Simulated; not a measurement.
# H4NF: structure and electronic properties, part 3 of 3

The task, for H4NF: find the equilibrium cell and compute bands, density of states and charges.

DFT PBEsol, scalar-relativistic, plane waves, PAW. The steps go on from the part before.

## 5. Bands, states and charges

Input file input.yaml:

```yaml
crystal:
  lattice:
    - [4.4010164089, 0.0, 0.0]
    - [-2.2005082045, 3.8113920126, 0.0]
    - [0.0, 0.0, 7.1410884685]
  atoms:
    - { symbol: H, position: [0.3333333333, 0.6666666667, 0.2261689378] }
    - { symbol: H, position: [0.6666666667, 0.3333333333, 0.7261689378] }
    - { symbol: H, position: [0.4640735413, 0.5359264587, 0.4234006015] }
    - { symbol: H, position: [0.9281470826, 0.4640735413, 0.9234006015] }
    - { symbol: H, position: [0.4640735413, 0.9281470826, 0.4234006015] }
    - { symbol: H, position: [0.5359264587, 0.4640735413, 0.9234006015] }
    - { symbol: H, position: [0.0718529174, 0.5359264587, 0.4234006015] }
    - { symbol: H, position: [0.5359264587, 0.0718529174, 0.9234006015] }
    - { symbol: "N", position: [0.3333333333, 0.6666666667, 0.3742067418] }
    - { symbol: "N", position: [0.6666666667, 0.3333333333, 0.8742067418] }
    - { symbol: F, position: [0.3333333333, 0.6666666667, -0.0020774843] }
    - { symbol: F, position: [0.6666666667, 0.3333333333, 0.4979225157] }
basis:
  ecutwfc: 420
kpoints:
  mp_grid: { grid: [6, 6, 4] }
  band_path:
    path:
      - [[0.0, 0.0, 0.0], [0.5, 0.0, 0.0], [0.33333333, 0.33333333, 0.0], [0.0, 0.0, 0.0], [0.0, 0.0, 0.5], [0.5, 0.0, 0.5], [0.33333333, 0.33333333, 0.5], [0.0, 0.0, 0.5]]
      - [[0.5, 0.0, 0.5], [0.5, 0.0, 0.0]]
      - [[0.33333333, 0.33333333, 0.5], [0.33333333, 0.33333333, 0.0]]
    npoints: 10
hamiltonian:
  xc: pbesol
scf:
  occupations: { method: gaussian, width: 0.02 }
  n_extra_bands: 30
output:
  forces: true
  stress: true
  eigenvalues: true
  populations: true
  dos: { projected: true, de: 0.02, nscf_kmesh: { grid: [9, 9, 6] } }
  bader: false
  write_density: true
  write_potential: true
  elf: true
  volumetric_format: npy
```

Run with:

```
dft run input.yaml --threads 4 --pin off --max-ram 10240MiB --backend cpu --events-out ev --progress --plain --runs-dir out
```

The program printed:

```text
Warning: RAYON_NUM_THREADS=4 ignored (pool sized by the plan → 4); use --threads N
scf.n_extra_bands = 30 over 16 filled bands (N_el = 32.0): the run solves 46 bands
Engine: dft, x86_64-unknown-linux-gnu
Pseudopotentials: kind: paw
Pseudopotential: H, paw, valence charge 1, recommended cutoff 420 eV (normal), H.paw
Pseudopotential: N, paw, valence charge 5, recommended cutoff 420 eV (normal), N.paw
Pseudopotential: F, paw, valence charge 7, recommended cutoff 420 eV (normal), F.paw
Functional definition: PBEsol
  exchange = pbesol_x
  correlation = pbesol_c
Crystal: 12 atoms, lattice volume = 119.785 Å³
Basis set: ecut = 420 eV, 2345 PW (Γ), exchange–correlation on 60×60×96 points (8 copies of the dense FFT grid, shifted against one another)
Bands: 46, of which v1, the nominal top of the filled ones, is band 16 counted from 1 (15 counted from 0)
Symmetry: 12 space group operations
Space group: P63mc (ITA 186), of the structure as read, at distance tolerance 4.9e-5 Å
k-points: 21 of 144 (time reversal used)
Non-local potential: H, projectors of the file, l = 0: 2, l = 1: 1
Non-local potential: N, projectors of the file, l = 0: 2, l = 1: 2, l = 2: 1
Non-local potential: F, projectors of the file, l = 0: 2, l = 1: 2, l = 2: 1
PAW form: soft (Blöchl's): semilocal exchange-correlation on the pseudo side does not see the compensation charge
PAW frozen core: N, regenerated for the run's functional, and the local potential with it (the file was generated under x = pbe(κ = 0.804, μ = 0.2195149727645171), c = pbe(β = 0.06672455060314922))
PAW frozen core: F, regenerated for the run's functional, and the local potential with it (the file was generated under x = pbe(κ = 0.804, μ = 0.2195149727645171), c = pbe(β = 0.06672455060314922))
PAW one-centre angular grid: H, 110 points (default); XC on 64 Gauss nodes
PAW one-centre angular grid: N, 110 points (default); XC on 64 Gauss nodes
PAW one-centre angular grid: F, 110 points (default); XC on 64 Gauss nodes
Initial density: superposition of atomic densities (neutral atoms: chi_scale 0, normalization atom), corrected by the library's trained network
Initial wavefunctions: pseudopotential atomic-orbital guess
Functional: x = pbesol(κ = 0.804, μ = 0.12345679012345678), c = pbesol(β = 0.046)
SCF iter   1: F=—  HF=-2489.175703 eV  |F-HF|=—  |Δ(HF+E_count)|=         —  Δρ=7.45e-3  dr2=3.84e-2  ethr=1.77e-3  ⟨swp⟩=6.0  Hψ=4889  notcnv=0  defer=185
preconditioner: auto → Resta (q_TF=auto, 2.190 Å⁻¹)  ε∞=1.7  [insulator: Δε(μ)=6.029 eV  Ē_g=22.788 eV  σ=0.020 eV  W_gap=1.00  n_scr=22 (ndim 8)  ℏωp=19.2 eV  f_vac=0.352  D(μ)=0.00/eV (n_scr^D=0)  ε∞_Penn≈1.7]
SCF iter   2: F=—  HF=-2489.166515 eV  |F-HF|=—  |Δ(HF+E_count)|=   9.19e-3  Δρ=3.09e-3  dr2=6.78e-3  ethr=1.20e-4  ⟨swp⟩=2.0  Hψ=1596  notcnv=0  defer=504
SCF iter   3: F=—  HF=-2489.165312 eV  |F-HF|=—  |Δ(HF+E_count)|=   1.20e-3  Δρ=1.07e-3  dr2=5.78e-4  ethr=2.12e-5  ⟨swp⟩=2.7  Hψ=964  notcnv=0  defer=504
SCF iter   4: F=—  HF=-2489.165587 eV  |F-HF|=—  |Δ(HF+E_count)|=   2.75e-4  Δρ=2.70e-4  dr2=7.35e-5  ethr=1.81e-6  ⟨swp⟩=2.0  Hψ=831  notcnv=0  defer=504
SCF iter   5: F=—  HF=-2489.165642 eV  |F-HF|=—  |Δ(HF+E_count)|=   5.50e-5  Δρ=4.74e-5  dr2=1.76e-6  ethr=2.30e-7  ⟨swp⟩=2.0  Hψ=811  notcnv=0  defer=504
SCF iter   6: F=—  HF=-2489.165643 eV  |F-HF|=—  |Δ(HF+E_count)|=   1.22e-6  Δρ=1.79e-5  dr2=3.19e-7  ethr=5.50e-9  ⟨swp⟩=2.0  Hψ=756  notcnv=0  defer=504
SCF iter   7: F=-2489.165643 eV  HF=-2489.165643 eV  |F-HF|=1.24e-8  |Δ(HF+E_count)|=   6.24e-8  Δρ=4.03e-6  dr2=1.54e-8  ethr=3.13e-10  ⟨swp⟩=16.5  Hψ=7094  notcnv=0
SCF 1 converged in 7 iterations: F = -2489.165643 eV  dr2 = 1.54e-8
NSCF: frozen V_eff on 93 k-points
NSCF: frozen V_eff on 48 k-points
WARN: The input density's exchange-correlation potential varies sharply where the density is thin. Do not read a vacuum level from v_tot or v_xc, or from such a field of the output density. On a cell that repeats whose density bears no net charge and no dipole along the vacuum's axis use v_es (v_loc + v_h of the components); under efield.dipole_correction with no amplitude use v_es + v_field, which holds any external_charges[].barrier, or the levels of the report's work_function block, which leave it out; under a non-zero efield.amplitude the vacuum is tilted and has no level; on a cell that repeats and bears such a dipole with no correction it is tilted too, and efield.dipole_correction with no amplitude gives each side of its ramp a level where efield: is served; in a cell that repeats whose density bears a net charge (total_charge, or a fill off its count) it is curved and has none; of a slab under crystal.periodic whose density bears no net charge use v_es, which has a level on each side, short of where the two are joined; of another it falls or rises all the way out and has none; of a slab beside external_charges read slab_vacuum_level instead, which it has where they leave it neutral. The grid or the basis barely resolves most such structure, and the values can differ between equally converged runs; as a rule a tighter scf.convergence.dr2_threshold does not remove it. Where the density itself ripples (under the LDA too) a higher basis.ecutwfc lessens it. The files hold the spikes' plane waves up to the density's cutoff. Files: v_tot and the like, and their columns of v_z.tsv (output.write_potential); v_xc and the like, and their columns of v_comp_z.tsv (output.write_potential_components); where files of the output density stand in their place, no point of their own thin density is over the threshold below, and this is of outcome.potential() and, of a run that writes arrays (npy), the arrays of these names. Measured: with its Gaussian average of σ = 0.25 Å subtracted twice, the exchange-correlation potential is over 0.1 eV at 32 of the grid points where the equally averaged density (valence and model cores) is under 1e-3 e/Å³, and 3.42 eV at the most among them, at an averaged density of 9.2e-4 e/Å³. See output.write_potential in the manual, Limitations
SCF converged after 7 iterations
Free energy (F): -2489.165643 eV
Harris-Foulkes:  -2489.165643 eV  (|F-HF|=1.24e-8)
Internal energy: -2489.165643 eV  (E = F + TS)
E sigma→0 (E₀):  -2489.165643 eV
Fermi energy:    -0.204458 eV
--- Per-component energies (eV) ---
  E_band       = -303.651056
  E_kinetic    = 785.186546
  E_local      = -2671.815116  (includes V_loc(G=0)·N_el)
  E_nonlocal   = 252.321672
  E_hartree    = 975.961070
  E_xc         = -345.385806
  E_vxc        = -444.451492  (∫ρ·V_xc dr)
  E_paw        = -637.894618  (= ΣΔE_a)
  E_vpaw       = -176.811082  (= ΣTr[D̂ρ^β])
  E_aug_tail   = -0.004935  (compensation charges beyond the density's cutoff)
  E_ewald      = -847.675539
  E_core_change = 0.141083  (= ΣΔE_core)
  E_smearing   = -0.000000  (= −TS)
  E_closure    = 0.000000  (closes the sum)
  Σ components = -2489.165643   (vs F -2489.165643, Δ=0.00e0)
--- Forces (eV/Å), atoms counted from 1 ---
  atom   1  H     -0.00000000    -0.00000000     0.00290895
  atom   2  H     -0.00000000     0.00000000     0.00290895
  atom   3  H      0.00109598    -0.00063276    -0.00014996
  atom   4  H      0.00109598     0.00063276    -0.00014996
  atom   5  H     -0.00000000     0.00126553    -0.00014996
  atom   6  H     -0.00109598     0.00063276    -0.00014996
  atom   7  H     -0.00109598    -0.00063276    -0.00014996
  atom   8  H      0.00000000    -0.00126553    -0.00014996
  atom   9  N      0.00000000     0.00000000     0.00018084
  atom  10  N      0.00000000     0.00000000     0.00018084
  atom  11  F      0.00000000     0.00000000    -0.00264431
  atom  12  F     -0.00000000    -0.00000000    -0.00264431
  max |Σ_I F_I| component: 8.82e-6 eV/Å
--- Stress (GPa, compression-positive) ---
       -0.015154      -0.000000       0.000000
       -0.000000      -0.015154       0.000000
        0.000000       0.000000       0.004934
  P = ⅓ Tr σ = -0.0085 GPa (-0.085 kbar)
--- Band table (eV; the first three rows and the last of 21) ---
  k-point 0: bands = ["-22.6218", "-22.5257", "-18.1469", "-17.9652", "-8.1234", "-8.1234", "-7.9729", "-7.9729", "-7.9674", "-7.9485", "-3.8782", "-3.8023", "-3.8023", "-3.7818", "-3.5856", "-3.5856", "2.8884", "5.5856", "6.2700", "9.3487", "9.4084", "9.4084", "9.6836", "9.6836", "10.3350", "10.5363", "10.5363", "12.2590", "12.2590", "12.3364", "13.4906", "13.5766", "13.5766", "13.6327", "13.6327", "14.5829", "15.1137", "15.3829", "15.8772", "15.8772", "19.6355", "19.6355", "20.1302", "20.3829", "20.6787", "20.6787"]
  k-point 1: bands = ["-22.6081", "-22.5402", "-18.1205", "-17.9919", "-8.1023", "-8.1023", "-7.9960", "-7.9960", "-7.9547", "-7.9416", "-3.8946", "-3.8283", "-3.7701", "-3.7701", "-3.6170", "-3.6170", "3.1700", "4.8381", "7.0802", "9.1155", "9.4389", "9.4389", "9.6325", "9.6325", "10.6331", "10.7681", "10.7681", "11.8058", "12.0665", "12.0665", "13.2011", "13.3394", "13.3394", "13.5008", "13.5008", "13.7374", "16.0335", "16.2422", "16.4730", "16.4730", "19.1616", "19.1616", "19.4126", "19.8432", "20.2856", "20.2856"]
  k-point 2: bands = ["-22.5745", "-22.5745", "-18.0563", "-18.0563", "-8.0500", "-8.0500", "-8.0500", "-8.0500", "-7.9381", "-7.9381", "-3.8920", "-3.8920", "-3.6930", "-3.6930", "-3.6930", "-3.6930", "3.8983", "3.8983", "8.2330", "8.2330", "9.5261", "9.5261", "9.5261", "9.5261", "11.2231", "11.2231", "11.3899", "11.3899", "11.3899", "11.3899", "13.0740", "13.0740", "13.3302", "13.3302", "13.3302", "13.3302", "16.8651", "16.8651", "17.6276", "17.6276", "17.6276", "17.6276", "19.0479", "19.0479", "21.9132", "21.9132"]
  k-point 20: bands = ["-22.5027", "-22.5027", "-18.1939", "-18.1939", "-8.3251", "-8.3251", "-8.1618", "-8.1618", "-7.6589", "-7.6589", "-4.1607", "-4.1607", "-3.4860", "-3.4860", "-3.4163", "-3.4163", "5.9480", "5.9480", "6.9679", "6.9679", "7.7145", "7.7145", "9.7608", "9.7608", "9.8128", "9.8128", "10.9659", "10.9659", "11.7162", "11.7162", "12.4615", "12.4615", "14.3803", "14.3803", "16.0423", "16.0423", "16.4761", "16.4761", "18.2577", "18.2577", "19.7462", "19.7462", "20.7458", "20.7458", "21.4798", "21.4798"]
--- Löwdin populations: 12 sites ---
  site symbol       q [e]
     0      H      0.6641
     1      H      0.6641
     2      H      0.6641
     3      H      0.6641
     4      H      0.6641
     5      H      0.6641
     6      H      0.6641
     7      H      0.6641
     8      N      5.5903
     9      N      5.5903
    10      F      7.5922
    11      F      7.5922
  spilling = 0.010073 (of n_electrons = 32.000000)
```

Wall time 21 s (4 threads of Intel Xeon at 2.50GHz (Skylake/Cascade Lake), shared host); peak memory 0.61 GiB.

By site:

| atom | Löwdin electrons |
| --- | --- |
| H1 | 0.66 |
| H2 | 0.66 |
| H3 | 0.66 |
| H4 | 0.66 |
| H5 | 0.66 |
| H6 | 0.66 |
| H7 | 0.66 |
| H8 | 0.66 |
| N9 | 5.59 |
| N10 | 5.59 |
| F11 | 7.59 |
| F12 | 7.59 |

The Löwdin counts miss 0.32 of the 32 electrons, which the atomic orbitals do not span, so they are no charges.

bands.tsv at the labelled points (eV, zero at the valence-band top; the bands nearest the gap):

```tsv
point	band 13	band 14	band 15	band 16	band 17	band 18	band 19	band 20
Γ	-0.50	-0.48	-0.29	-0.29	6.19	8.88	9.57	12.65
M	-0.29	-0.28	-0.07	-0.02	8.75	9.07	9.67	10.32
K	-0.24	-0.15	-0.15	0.00	8.77	9.79	9.79	10.22
Γ	-0.50	-0.48	-0.29	-0.29	6.19	8.88	9.57	12.65
A	-0.40	-0.40	-0.40	-0.40	7.20	7.20	11.53	11.53
L	-0.18	-0.18	-0.16	-0.16	9.05	9.05	10.02	10.02
H	-0.19	-0.19	-0.12	-0.12	9.25	9.25	10.27	10.27
A	-0.40	-0.40	-0.40	-0.40	7.20	7.20	11.53	11.53
L	-0.18	-0.18	-0.16	-0.16	9.05	9.05	10.02	10.02
M	-0.29	-0.28	-0.07	-0.02	8.75	9.07	9.67	10.32
H	-0.19	-0.19	-0.12	-0.12	9.25	9.25	10.27	10.27
K	-0.24	-0.15	-0.15	0.00	8.77	9.79	9.79	10.22
```

Highest filled and lowest empty level along the path:

```
distance (1/Å)  highest filled (eV)  lowest empty (eV)
          0.00                -0.29               6.19
          0.33                -0.14               6.79
          0.66                -0.04               8.16
          0.92                -0.02               8.75
          1.11                -0.01               8.75
          1.30                 0.00               8.77
          1.68                -0.08               7.76
          2.06                -0.22               6.40
          2.34                -0.29               6.23
          2.52                -0.33               6.58
          2.69                -0.40               7.20
          3.02                -0.28               7.69
          3.35                -0.18               8.74
          3.61                -0.16               9.07
          3.80                -0.13               9.16
          3.99                -0.12               9.25
          4.37                -0.19               8.46
          4.75                -0.34               7.37
          4.99                -0.14               9.00
          5.16                -0.07               8.83
          5.34                -0.03               8.75
          5.47                -0.08               9.08
          5.65                -0.02               8.85
          5.82                 0.00               8.77
```

States per cell in windows of 1 eV, from dos.tsv and pdos.tsv (zero at the valence-band top):

```
from  to  total  H 1s  N 2p   F 2p
  -5  -4  10.46  3.03  6.25   0.92
  -4  -3   0.00  0.00  0.00   0.00
  -3  -2   0.00  0.00  0.00   0.00
  -2  -1   0.00  0.00  0.00   0.00
  -1   0  11.85  0.10  1.44  10.08
   0   1   0.15  0.00  0.02   0.12
   1   2   0.00  0.00  0.00   0.00
   2   3   0.00  0.00  0.00   0.00
   3   4   0.00  0.00  0.00   0.00
   4   5   0.00  0.00  0.00   0.00
   5   6   0.00  0.00  0.00   0.00
   6   7   0.21  0.11  0.00   0.00
   7   8   0.73  0.35  0.01   0.02
   8   9   1.83  0.49  0.03   0.04
   9  10   1.98  0.35  0.06   0.02
  10  11   2.61  0.52  0.13   0.02
```

A further 10 or so states lie below the table's range.

Density in a lattice plane of the grid's cell (edges 4.40 and 7.14 Å, at 0.333 of the third edge), which holds H and N and F.

Ten even steps from '0' (0.00 e/Å³) to '9' (12.40 e/Å³):
```
00000000111000
00000001222100
00000000122100
00000000121000
00000000011000
00000000000000
00000000000000
00000000000000
00000000244100
00000000498200
00000000254100
00000000000000
00000000000000
00000000000000
00000000000000
00000000000000
00000000000000
00000000000000
00000000000000
00000000000000
```
Columns run along the first of these edges and rows up along the second, over one cell in 14 and 20 even steps from the bottom left corner. Atoms in the plane (fractional): H at (0.67, 0.73), N at (0.67, 0.87), F at (0.67, 0.50).

ELF in the same plane.

Ten even steps from ' ' (0.00) to '@' (0.98):
```
..  ....  ::##%%%%**##%%%%**
::        --%%%%##::==%%%%##
..        ::**##**::--####++
          ..--**%%@@%%##++::
            ::++@@@@@@%%==..
              ::**%%%%++..  
                ..::::..    
            ::==******++--..
            --##%%####%%**::
            --####++++%%**::
..::..::....::**%%####%%++..
::--::::::....--######**::  
..::::::::..  ..--====::    
  ........      ......      
                            
                            
                            
    ....                    
  ..::::..    ..::::::::..  
  ..::::    --++**++++**++::
```
Columns run along the first of these edges and rows up along the second, over one cell in 14 and 20 even steps from the bottom left corner. Atoms in the plane (fractional): H at (0.67, 0.73), N at (0.67, 0.87), F at (0.67, 0.50).

Both are smooth fields of the valence electrons: close to the nuclei they are not physical.

Maxima of ELF outside the ion cores: 0.99 at H; 0.82 in the shell around F, 0.6 Å from F.

## 6. What came out

This closing draws on all 3 parts. Changes of volume or cell count from the first structure of part 1.

```
                                                               quantity                                                                       value
                                                           relaxed cell  a = 4.401 Å, b = 4.401 Å, c = 7.141 Å, α = 90.00°, β = 90.00°, γ = 120.00°
                                                   space group (0.01 Å)                                                            P6_3mc (No. 186)
                                                                 volume                                                                9.98 Å³/atom
formation energy (elements from runs with the same settings, not shown)                                                               -1.01 eV/atom
                                                                    gap                                               6.19 eV, indirect on the path
```

**Reading.** Relaxation lowered the volume by 1.8 %. The start is a reported cell, which holds thermal expansion that this zero-temperature run lacks. It has a gap of 6.19 eV, with the valence top at K and the conduction bottom at Γ on the path. Of the projected weight, the top eV of the valence band is F 2p (86 %), and the lowest eV of the conduction band H 1s (66 %) and N 2s (27 %).

The gaps are Kohn-Sham values of a semilocal functional, not quasiparticle or optical gaps. Such gaps usually fall short of the measured ones.
